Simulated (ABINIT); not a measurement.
Crystal: Si.

```
Si
1.0
     3.83132    0.00000    0.00000
    -1.91566    3.31802    0.00000
     0.00000    0.00000    6.33262
Si
4
Direct
  0.66667 0.33333 0.93699
  0.33333 0.66667 0.43699
  0.66667 0.33333 0.56301
  0.33333 0.66667 0.06301
```

This isn't the form of Si at room conditions, which is diamond.

```yaml
Program: ABINIT 10.8.3 (patched build)
Task: relaxation of cell and atoms
Functional: LDA
Potentials_or_basis: PseudoDojo NC SR LDA v0.4.1 standard
Cutoff: 435 eV
k_mesh: 6 × 6 × 3
Occupations: fermi-dirac, width 0.05 eV
Spin: no spin polarisation
```

At the start: pressure -2.3 GPa; volume 20.13 Å³/atom.

Task: How do energy, volume and symmetry change on relaxing?

Result: Over 6 steps the energy falls by 3.8 meV/atom and the volume is 19.62 Å³/atom (-2.5 %); space group P6_3/mmc (No. 194, to 0.05 Å).

Step by step:
```csv
step,energy change (eV),largest force (eV/Å),pressure (GPa),volume (Å³)
1,0.0000,0.0203,-2.34,80.50
2,-0.0073,0.0126,-1.71,79.93
3,-0.0153,0.0056,0.06,78.41
4,-0.0153,0.0030,0.00,78.46
5,-0.0153,0.0016,0.00,78.46
6,-0.0153,0.0003,0.00,78.46
```

Final structure:
```yaml
crystal:
  lattice:
    - [3.79912, 0.00000, 0.00000]
    - [-1.89956, 3.29013, 0.00000]
    - [0.00000, 0.00000, 6.27703]
  atoms:
    - { symbol: Si, position: [0.66667, 0.33333, 0.93707] }
    - { symbol: Si, position: [0.33333, 0.66667, 0.43707] }
    - { symbol: Si, position: [0.66667, 0.33333, 0.56293] }
    - { symbol: Si, position: [0.33333, 0.66667, 0.06293] }
```

Run time: the LDA cell relaxation behind this (4 atoms in its input) took 36 s on one thread of Arm Neoverse V2. Launch command: `abinit run.abi > log 2>&1`. The host was shared, so the time is rough.
